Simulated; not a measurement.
# C2H2BF5O: single points with varied inputs

How do the results and run time of C2H2BF5O respond when the settings are drawn wide?

Computed with an electronic-structure code, Gaussian basis. Level: the settings change from run to run.

## (1) The relaxed structure

The geometry comes from an earlier relaxation with PBE0-D4 in a triple-zeta def2 set; it is a stationary point, not always the lowest conformer.

SMILES `FB(F)OCC(F)(F)F`, 11 atoms, charge 0, spin multiplicity 1.

Atoms are counted from 1 here; the program's logs count them from 0.

Bond lengths: F1–B2 1.315 Å, B2–F3 1.324 Å, B2–O4 1.348 Å, O4–C5 1.402 Å, C5–C6 1.515 Å, C5–H10 1.091 Å, C5–H11 1.092 Å, C6–F7 1.332 Å, C6–F8 1.337 Å, C6–F9 1.337 Å. Angles: F1–B2–F3 118.9°, F1–B2–O4 118.8°, F3–B2–O4 122.3°, B2–O4–C5 121.9°, O4–C5–C6 110.0°, O4–C5–H10 108.8°, O4–C5–H11 112.5°, C6–C5–H10 108.0°, C6–C5–H11 107.8°, H10–C5–H11 109.5°, C5–C6–F7 112.1°, C5–C6–F8 109.5°, C5–C6–F9 111.3°, F7–C6–F8 108.1°, F7–C6–F9 107.6°, F8–C6–F9 108.1°.

## (2) PBEsol/def2-TZVP

Options: atoms shaken by 0.15 Å, finite nuclei.

in.yaml

```yaml
crystal:
  periodic: [false, false, false]
  atoms:
    - {symbol: F, position_ang: [-1.895059, -1.595585, -1.888293]}
    - {symbol: B, position_ang: [-1.540374, -0.286317, -1.131790]}
    - {symbol: F, position_ang: [-1.913599, 0.564317, -0.698960]}
    - {symbol: O, position_ang: [-0.308366, -0.719437, -0.929045]}
    - {symbol: C, position_ang: [0.544513, 0.356120, -0.204410]}
    - {symbol: C, position_ang: [0.816156, 0.170201, 0.930131]}
    - {symbol: F, position_ang: [1.421720, -1.148744, 1.187711]}
    - {symbol: F, position_ang: [1.728022, 1.220696, 1.853339]}
    - {symbol: F, position_ang: [-0.494048, -0.048501, 1.946315]}
    - {symbol: H, position_ang: [1.405737, 0.488038, -0.675913]}
    - {symbol: H, position_ang: [0.263109, 1.486439, -0.173972]}
basis:
  gaussian: {orbitals: def2-TZVP, nuclear_model: gaussian}
hamiltonian: {xc: {name: PBEsol}}
output: {forces: true}
```

Started as:

```bash
$ dft run in.yaml --threads 4 --pin off --events-out ev --progress --plain --max-ram 11315MiB
```

What it wrote (excerpt; [...] marks lines left out):

```text
Functional definition: PBEsol
  name "PBEsol"
  cite "Perdew et al., Phys. Rev. Lett. 100, 136406 (2008) doi:10.1103/PhysRevLett.100.136406"
  cite "Perdew, Burke & Ernzerhof, Phys. Rev. Lett. 77, 3865 (1996) doi:10.1103/PhysRevLett.77.3865"
  parent pbesol
[...]
1548 factors; their error is unknown
[...]
mean field -18339.25095479 eV, -673.9550417979 hartree, gradient 2.8e-5 eV, S^2 0.000000; 0 other end points of the search recorded, 0 dependent functions left out
[...]
reference -18339.25099368 eV, -673.9550432270 hartree; 36, 36 occupied and 255, 255 virtual orbitals, 1548 factors
Total energy: -18339.25099368 eV, -673.9550432270 hartree
Atom 0 at    -1.895059    -1.595585    -1.888293 Å, force    -1.525342     3.468158     1.030387 eV/Å
Atom 1 at    -1.540374    -0.286317    -1.131790 Å, force    11.773256   -31.337731   -14.708410 eV/Å
Atom 2 at    -1.913599     0.564317    -0.698960 Å, force   -15.020988    28.191116    12.952408 eV/Å
Atom 3 at    -0.308366    -0.719437    -0.929045 Å, force     5.629117     1.898718     1.940667 eV/Å
Atom 4 at     0.544513     0.356120    -0.204410 Å, force    -8.183030     4.215381   -15.932781 eV/Å
Atom 5 at     0.816156     0.170201     0.930131 Å, force     4.247451    -7.240193    24.992252 eV/Å
Atom 6 at     1.421720    -1.148744     1.187711 Å, force    -0.905896     3.492326    -0.504200 eV/Å
Atom 7 at     1.728022     1.220696     1.853339 Å, force    -2.643324    -2.746210    -3.324730 eV/Å
Atom 8 at    -0.494048    -0.048501     1.946315 Å, force     3.017001     1.154110    -2.784228 eV/Å
Atom 9 at     1.405737     0.488038    -0.675913 Å, force     4.395557     0.068489    -3.046616 eV/Å
Atom 10 at     0.263109     1.486439    -0.173972 Å, force    -0.783803    -1.164166    -0.614749 eV/Å
Dipole moment:    -0.087112     0.760410    -0.655164 e Å
```

Run time: 3.6 s. Hardware: 4 threads of Arm Neoverse V1, shared host; peak memory 0.7 GiB.

Largest force 36.565 eV/Å, dipole 4.84 D.

## (3) revPBE/def2-TZVP

This run has charge -1, multiplicity 2, relativity set to none, the search for lower states set to light.

in.yaml

```yaml
crystal:
  periodic: [false, false, false]
  atoms:
    - {symbol: F, position_ang: [-2.020437, -1.573031, -1.739644]}
    - {symbol: B, position_ang: [-1.414782, -0.546817, -1.184308]}
    - {symbol: F, position_ang: [-2.114474, 0.547826, -0.931068]}
    - {symbol: O, position_ang: [-0.096890, -0.638687, -0.915646]}
    - {symbol: C, position_ang: [0.603674, 0.393814, -0.275517]}
    - {symbol: C, position_ang: [0.812182, 0.051050, 1.185555]}
    - {symbol: F, position_ang: [1.519451, -1.066501, 1.342373]}
    - {symbol: F, position_ang: [1.470218, 1.046689, 1.787789]}
    - {symbol: F, position_ang: [-0.354433, -0.115887, 1.816400]}
    - {symbol: H, position_ang: [1.584532, 0.495057, -0.742117]}
    - {symbol: H, position_ang: [0.076356, 1.349386, -0.323216]}
basis:
  gaussian: {orbitals: def2-TZVP}
total_charge: -1
magnetization: {spin_polarized: true, initial_magnetization: 1}
hamiltonian: {xc: {name: revPBE}, pseudopotentials: {relativity: none}}
scf: {lower_state_search: light}
output: {forces: true}
```

The command is unchanged.

What it wrote (excerpt; [...] marks lines left out):

```text
Functional definition: revPBE
  name "revPBE"
  cite "Zhang & Yang, Phys. Rev. Lett. 80, 890 (1998) doi:10.1103/PhysRevLett.80.890"
  cite "Perdew, Burke & Ernzerhof, Phys. Rev. Lett. 77, 3865 (1996) doi:10.1103/PhysRevLett.77.3865"
[...]
1548 factors; their error is unknown
[...]
mean field -18418.77611830 eV, -676.8775376525 hartree, gradient 1.2e-5 eV, S^2 0.750586; 4 other end points of the search recorded, 0 dependent functions left out
[...]
reference -18418.77617868 eV, -676.8775398716 hartree; 37, 36 occupied and 254, 255 virtual orbitals, 1548 factors
Total energy: -18418.77617868 eV, -676.8775398716 hartree
Atom 0 at    -2.020437    -1.573031    -1.739644 Å, force    -0.798285    -1.576450    -0.314533 eV/Å
Atom 1 at    -1.414782    -0.546817    -1.184308 Å, force     0.235191     0.942424    -1.300419 eV/Å
Atom 2 at    -2.114474     0.547826    -0.931068 Å, force    -1.022335     0.998773     0.701357 eV/Å
Atom 3 at    -0.096890    -0.638687    -0.915646 Å, force     1.047346    -0.851311     0.117512 eV/Å
Atom 4 at     0.603674     0.393814    -0.275517 Å, force     0.081729     0.035677     0.663395 eV/Å
Atom 5 at     0.812182     0.051050     1.185555 Å, force    -0.810208     0.109345    -2.149222 eV/Å
Atom 6 at     1.519451    -1.066501     1.342373 Å, force     1.209596    -1.420020     0.530237 eV/Å
Atom 7 at     1.470218     1.046689     1.787789 Å, force     0.975918     1.276399     1.111900 eV/Å
Atom 8 at    -0.354433    -0.115887     1.816400 Å, force    -1.221338    -0.038781     1.208258 eV/Å
Atom 9 at     1.584532     0.495057    -0.742117 Å, force     0.497707     0.026087    -0.424876 eV/Å
Atom 10 at     0.076356     1.349386    -0.323216 Å, force    -0.195321     0.497857    -0.143608 eV/Å
Dipole moment:     0.762297     0.103441     1.185583 e Å
```

Run time: 11 s. Hardware: 4 threads of Arm Neoverse V1, shared host; peak memory 0.7 GiB.

Largest force 2.299 eV/Å, ⟨S²⟩ 0.751.

## (4) PBEsol/pcseg-2

Set apart from the defaults: high accuracy.

in.yaml, as its differences from that of step 3:

```diff
@@ -15,7 +15,5 @@
 basis:
-  gaussian: {orbitals: def2-TZVP}
-total_charge: -1
-magnetization: {spin_polarized: true, initial_magnetization: 1}
-hamiltonian: {xc: {name: revPBE}, pseudopotentials: {relativity: none}}
-scf: {lower_state_search: light}
+  gaussian: {orbitals: pcseg-2}
+hamiltonian: {xc: {name: PBEsol}}
+accuracy: high
 output: {forces: true}
```

Launched as before.

What it wrote (excerpt; [...] marks lines left out):

```text
Functional definition: PBEsol
  name "PBEsol"
  cite "Perdew et al., Phys. Rev. Lett. 100, 136406 (2008) doi:10.1103/PhysRevLett.100.136406"
  cite "Perdew, Burke & Ernzerhof, Phys. Rev. Lett. 77, 3865 (1996) doi:10.1103/PhysRevLett.77.3865"
  parent pbesol
[...]
5447 factors; integrals over basis functions are off by at most 2.1e-8 eV
[...]
mean field -18350.30083849 eV, -674.3611175337 hartree, gradient 2.6e-8 eV, S^2 0.000000; 0 other end points of the search recorded, 0 dependent functions left out
[...]
reference -18350.30084331 eV, -674.3611177111 hartree; 36, 36 occupied and 262, 262 virtual orbitals, 5447 factors
Total energy: -18350.30084331 eV, -674.3611177111 hartree
Atom 0 at    -2.020437    -1.573031    -1.739644 Å, force    -0.153428    -0.306256    -0.162750 eV/Å
Atom 1 at    -1.414782    -0.546817    -1.184308 Å, force     0.023677     0.023225     0.024054 eV/Å
Atom 2 at    -2.114474     0.547826    -0.931068 Å, force    -0.193551     0.336542     0.076513 eV/Å
Atom 3 at    -0.096890    -0.638687    -0.915646 Å, force     0.204384    -0.246833    -0.074320 eV/Å
Atom 4 at     0.603674     0.393814    -0.275517 Å, force    -0.067652    -0.142762     0.089987 eV/Å
Atom 5 at     0.812182     0.051050     1.185555 Å, force    -0.034910     0.080192    -0.310718 eV/Å
Atom 6 at     1.519451    -1.066501     1.342373 Å, force     0.303067    -0.485900     0.042389 eV/Å
Atom 7 at     1.470218     1.046689     1.787789 Å, force     0.288030     0.447949     0.231531 eV/Å
Atom 8 at    -0.354433    -0.115887     1.816400 Å, force    -0.509126    -0.072563     0.241857 eV/Å
Atom 9 at     1.584532     0.495057    -0.742117 Å, force     0.316993     0.044393    -0.146442 eV/Å
Atom 10 at     0.076356     1.349386    -0.323216 Å, force    -0.177485     0.322014    -0.012101 eV/Å
Dipole moment:     0.210606     0.308461    -0.197044 e Å
```

Wall time 35 s (4 threads of Arm Neoverse V1, shared host); peak memory 2.6 GiB.

Largest force 0.581 eV/Å, dipole 2.03 D.

## (5) wB97M-V/STO-3G

Set apart from the defaults: multiplicity 3, restricted open-shell orbitals, a grid of angular degree 23.

in.yaml, as its differences from that of step 4:

```diff
@@ -15,5 +15,4 @@
 basis:
-  gaussian: {orbitals: pcseg-2}
-hamiltonian: {xc: {name: PBEsol}}
-accuracy: high
-output: {forces: true}
+  gaussian: {orbitals: STO-3G, final_grid: {core_spheres: 8, valence_spheres: 7, degree: 23}}
+magnetization: {spin_polarized: false, initial_magnetization: 2}
+hamiltonian: {xc: {name: wB97M-V}}
```

The command is unchanged.

What it wrote (excerpt; [...] marks lines left out):

```text
Functional definition: wB97M-V
  name "wB97M-V"
  cite "Mardirossian & Head-Gordon, J. Chem. Phys. 144, 214110 (2016) doi:10.1063/1.4952647"
  cite "Becke, J. Chem. Phys. 107, 8554 (1997) doi:10.1063/1.475007"
  cite "Vydrov & Van Voorhis, J. Chem. Phys. 133, 244103 (2010) doi:10.1063/1.3521275"
  # Of w^i u^j: cxij and so on, Table III.
[...]
  gx(w, u) = 1 - cx + cx01*u + cx10*w
  gss(w, u) = css00 + css04*u^4 + css10*w + css20*w^2 + css43*w^4*u^3
  gos(w, u) = cos00 + cos10*w + (cos20 + cos21*u)*w^2 + (cos60 + cos61*u)*w^6
[...]
      + integral(e_c_pw_mod_opposite_spin*gos(b97_w_opposite, b97_u_opposite)) + vv10(b, c)
693 factors; integrals over basis functions are off by at most 4.1e-5 eV
181 factors; integrals over basis functions are off by at most 9.1e-7 eV
[...]
mean field -18150.62009410 eV, -667.0229855259 hartree, gradient 9.7e-6 eV, S^2 2.000000; 7 other end points of the search recorded, 0 dependent functions left out
reference -18150.62011157 eV, -667.0229861681 hartree; 37, 35 occupied and 10, 12 virtual orbitals, 693 factors
Total energy: -18150.62011157 eV, -667.0229861681 hartree
```

Run time: 9 s. Hardware: 4 threads of Arm Neoverse V1, shared host; peak memory 0.7 GiB.

## (6) CAM-B3LYP/6-31++G**

Options: multiplicity 3, coordinates scaled by 1.12, density fitting with def2-universal-jkfit, high accuracy.

in.yaml

```yaml
crystal:
  periodic: [false, false, false]
  atoms:
    - {symbol: F, position_ang: [-2.262890, -1.761794, -1.948401]}
    - {symbol: B, position_ang: [-1.584556, -0.612435, -1.326425]}
    - {symbol: F, position_ang: [-2.368211, 0.613566, -1.042796]}
    - {symbol: O, position_ang: [-0.108517, -0.715329, -1.025523]}
    - {symbol: C, position_ang: [0.676115, 0.441071, -0.308579]}
    - {symbol: C, position_ang: [0.909644, 0.057176, 1.327822]}
    - {symbol: F, position_ang: [1.701785, -1.194481, 1.503458]}
    - {symbol: F, position_ang: [1.646645, 1.172292, 2.002324]}
    - {symbol: F, position_ang: [-0.396965, -0.129793, 2.034368]}
    - {symbol: H, position_ang: [1.774676, 0.554464, -0.831171]}
    - {symbol: H, position_ang: [0.085519, 1.511312, -0.362002]}
basis:
  gaussian: {orbitals: "6-31++G**", fitting: {mean_field: def2-universal-jkfit}}
magnetization: {spin_polarized: true, initial_magnetization: 2}
hamiltonian: {xc: {name: CAM-B3LYP}}
accuracy: high
output: {forces: true}
```

Launched as before.

What it wrote (excerpt; [...] marks lines left out):

```text
Functional definition: CAM-B3LYP
  name "CAM-B3LYP"
  cite "Yanai, Tew & Handy, Chem. Phys. Lett. 393, 51 (2004) doi:10.1016/j.cplett.2004.06.011"
  cite "Iikura, Tsuneda, Yanai & Hirao, J. Chem. Phys. 115, 3540 (2001) doi:10.1063/1.1383587"
  cite "Becke, Phys. Rev. A 38, 3098 (1988) doi:10.1103/PhysRevA.38.3098"
  cite "Lee, Yang & Parr, Phys. Rev. B 37, 785 (1988) doi:10.1103/PhysRevB.37.785"
  cite "Vosko, Wilk & Nusair, Can. J. Phys. 58, 1200 (1980) doi:10.1139/p80-159"
[...]
  # Exact exchange under (alpha + beta erf(omega r))/r, Becke's under what is left of 1/r.
[...]
723 factors; integrals over basis functions are off by at most 2.9e-1 eV
723 factors; integrals over basis functions are off by at most 1.3e-4 eV
[...]
mean field -18403.88910359 eV, -676.3304499527 hartree, gradient 7.2e-8 eV, S^2 2.006695; 6 other end points of the search recorded, 0 dependent functions left out
[...]
Atom 1 at    -1.584556    -0.612435    -1.326425 Å, force    -3.848625     0.153991    -1.985914 eV/Å
Atom 2 at    -2.368211     0.613566    -1.042796 Å, force     2.823772    -4.379801    -0.733428 eV/Å
Atom 3 at    -0.108517    -0.715329    -1.025523 Å, force    -3.145970    -2.410115    -1.875141 eV/Å
Atom 4 at     0.676115     0.441071    -0.308579 Å, force     3.938388     5.393716     4.218645 eV/Å
Atom 5 at     0.909644     0.057176     1.327822 Å, force     0.137791    -0.192162    -0.203290 eV/Å
Atom 6 at     1.701785    -1.194481     1.503458 Å, force    -2.487863     4.091892    -0.387572 eV/Å
Atom 7 at     1.646645     1.172292     2.002324 Å, force    -1.986611    -3.225457    -1.189513 eV/Å
Atom 8 at    -0.396965    -0.129793     2.034368 Å, force     4.161767     0.660313    -2.075652 eV/Å
Atom 9 at     1.774676     0.554464    -0.831171 Å, force    -2.747849    -0.694537     1.525993 eV/Å
Atom 10 at     0.085519     1.511312    -0.362002 Å, force     1.336187    -3.056574     0.346325 eV/Å
Dipole moment:     0.146791     0.215963    -0.450204 e Å
```

Run time: 29 s. Hardware: 4 threads of Arm Neoverse V1, shared host; peak memory 0.96 GiB.

Largest force 7.899 eV/Å, dipole 2.50 D, ⟨S²⟩ 2.007.

## (7) B2GP-PLYP/def2-TZVP

Options: atoms shaken by 0.03 Å, the search for lower states set to off.

in.yaml

```yaml
crystal:
  periodic: [false, false, false]
  atoms:
    - {symbol: F, position_ang: [-1.979030, -1.587171, -1.745041]}
    - {symbol: B, position_ang: [-1.373746, -0.492775, -1.193628]}
    - {symbol: F, position_ang: [-2.065559, 0.465520, -0.929970]}
    - {symbol: O, position_ang: [-0.130389, -0.675507, -0.872745]}
    - {symbol: C, position_ang: [0.584957, 0.443840, -0.213088]}
    - {symbol: C, position_ang: [0.758069, 0.113233, 1.157647]}
    - {symbol: F, position_ang: [1.515468, -1.093194, 1.289842]}
    - {symbol: F, position_ang: [1.448793, 1.034525, 1.828686]}
    - {symbol: F, position_ang: [-0.322328, -0.105918, 1.776278]}
    - {symbol: H, position_ang: [1.604223, 0.467801, -0.750882]}
    - {symbol: H, position_ang: [0.090578, 1.337008, -0.309583]}
basis:
  gaussian: {orbitals: def2-TZVP}
hamiltonian: {xc: {name: B2GP-PLYP}}
scf: {lower_state_search: off}
output: {forces: true}
```

Same command.

What it wrote (excerpt; [...] marks lines left out):

```text
Functional definition: B2GP-PLYP
  name "B2GP-PLYP"
  cite "Karton, Tarnopolsky, Lamère, Schatz & Martin, J. Phys. Chem. A 112, 12868 (2008) doi:10.1021/jp801805p"
  cite "Becke, Phys. Rev. A 38, 3098 (1988) doi:10.1103/PhysRevA.38.3098"
  cite "Lee, Yang & Parr, Phys. Rev. B 37, 785 (1988) doi:10.1103/PhysRevB.37.785"
[...]
1963 factors; integrals over basis functions are off by at most 1.1e-3 eV
[...]
mean field -18391.54933115 eV, -675.8769716798 hartree, gradient 6.4e-6 eV, S^2 0.000000; 0 other end points of the search recorded, 0 dependent functions left out
9 core orbitals not correlated: weight in the atoms' cores, before any rotation towards them, 1.000 or more for the frozen orbitals, at most 0.000 for the correlated occupied ones
reference -18391.54944307 eV, -675.8769757928 hartree; 27, 27 occupied and 255, 255 virtual orbitals, 1963 factors
[...]
Atom 2 at    -2.065559     0.465520    -0.929970 Å, force    -3.826695     5.831570     1.267807 eV/Å
Atom 3 at    -0.130389    -0.675507    -0.872745 Å, force     3.514237     1.585009     1.392304 eV/Å
Atom 4 at     0.584957     0.443840    -0.213088 Å, force     2.295505    -2.897792    -4.459012 eV/Å
Atom 5 at     0.758069     0.113233     1.157647 Å, force     3.940456    -2.733243     2.240009 eV/Å
Atom 6 at     1.515468    -1.093194     1.289842 Å, force    -0.898155     1.768316    -0.417100 eV/Å
Atom 7 at     1.448793     1.034525     1.828686 Å, force     0.162911     0.413690    -0.238364 eV/Å
Atom 8 at    -0.322328    -0.105918     1.776278 Å, force    -2.923877    -0.345696     1.437718 eV/Å
Atom 9 at     1.604223     0.467801    -0.750882 Å, force    -1.646074     0.235660     1.083640 eV/Å
Atom 10 at     0.090578     1.337008    -0.309583 Å, force    -1.258360     2.139499    -0.361651 eV/Å
Dipole moment:     0.144698     0.634768    -0.174677 e Å
Checks for a lower state left out: starts, cluster_reference, orbital_swaps, neighbouring_geometries, increment
```

Run time: 30 s. Hardware: 4 threads of Arm Neoverse V1, shared host; peak memory 1.1 GiB.

Largest force 7.271 eV/Å, dipole 3.24 D.

## (8) PBE-QIDH/aug-cc-pVDZ

Options: multiplicity 3.

in.yaml

```yaml
crystal:
  periodic: [false, false, false]
  atoms:
    - {symbol: F, position_ang: [-2.020437, -1.573031, -1.739644]}
    - {symbol: B, position_ang: [-1.414782, -0.546817, -1.184308]}
    - {symbol: F, position_ang: [-2.114474, 0.547826, -0.931068]}
    - {symbol: O, position_ang: [-0.096890, -0.638687, -0.915646]}
    - {symbol: C, position_ang: [0.603674, 0.393814, -0.275517]}
    - {symbol: C, position_ang: [0.812182, 0.051050, 1.185555]}
    - {symbol: F, position_ang: [1.519451, -1.066501, 1.342373]}
    - {symbol: F, position_ang: [1.470218, 1.046689, 1.787789]}
    - {symbol: F, position_ang: [-0.354433, -0.115887, 1.816400]}
    - {symbol: H, position_ang: [1.584532, 0.495057, -0.742117]}
    - {symbol: H, position_ang: [0.076356, 1.349386, -0.323216]}
basis:
  gaussian: {orbitals: aug-cc-pVDZ}
magnetization: {spin_polarized: true, initial_magnetization: 2}
hamiltonian: {xc: {name: PBE-QIDH}}
output: {forces: true}
```

Launched as before.

What it wrote (excerpt; [...] marks lines left out):

```text
Functional definition: PBE-QIDH
  name "PBE-QIDH"
  cite "Brémond, Sancho-García, Pérez-Jiménez & Adamo, J. Chem. Phys. 141, 031101 (2014) doi:10.1063/1.4890314"
  cite "Perdew, Burke & Ernzerhof, Phys. Rev. Lett. 77, 3865 (1996) doi:10.1103/PhysRevLett.77.3865"
[...]
2140 factors; integrals over basis functions are off by at most 5.1e-4 eV
[...]
mean field -18372.84796259 eV, -675.1897090615 hartree, gradient 4.7e-6 eV, S^2 2.007682; 6 other end points of the search recorded, 0 dependent functions left out
9 core orbitals not correlated: weight in the atoms' cores, before any rotation towards them, 1.000 or more for the frozen orbitals, at most 0.000 for the correlated occupied ones
reference -18372.84798925 eV, -675.1897100414 hartree; 28, 26 occupied and 188, 190 virtual orbitals, 2140 factors
second order -46.68984609 eV of doubles, -0.00000000 eV of singles
[...]
Atom 1 at    -1.414782    -0.546817    -1.184308 Å, force    -5.261225     1.812653    -4.579641 eV/Å
Atom 2 at    -2.114474     0.547826    -0.931068 Å, force     0.096426    -0.362135     1.268618 eV/Å
Atom 3 at    -0.096890    -0.638687    -0.915646 Å, force     4.980995    -0.984653     2.147640 eV/Å
Atom 4 at     0.603674     0.393814    -0.275517 Å, force    -0.047041     1.418032     0.025014 eV/Å
Atom 5 at     0.812182     0.051050     1.185555 Å, force     0.319458    -0.861669     1.006725 eV/Å
Atom 6 at     1.519451    -1.066501     1.342373 Å, force     0.109973     0.107469    -0.063395 eV/Å
Atom 7 at     1.470218     1.046689     1.787789 Å, force    -0.190464    -0.090702    -0.339560 eV/Å
Atom 8 at    -0.354433    -0.115887     1.816400 Å, force    -0.123688     0.200134    -0.092287 eV/Å
Atom 9 at     1.584532     0.495057    -0.742117 Å, force     0.409177    -0.506172    -0.302876 eV/Å
Atom 10 at     0.076356     1.349386    -0.323216 Å, force    -0.403639    -0.077221    -0.147971 eV/Å
Dipole moment:     0.208064     0.025351     0.931536 e Å
```

Run time: 85 s. Hardware: 4 threads of Arm Neoverse V1, shared host; peak memory 1.4 GiB.

Largest force 7.207 eV/Å, dipole 4.59 D, ⟨S²⟩ 2.008.

(Part 1 of 2 ends here.)
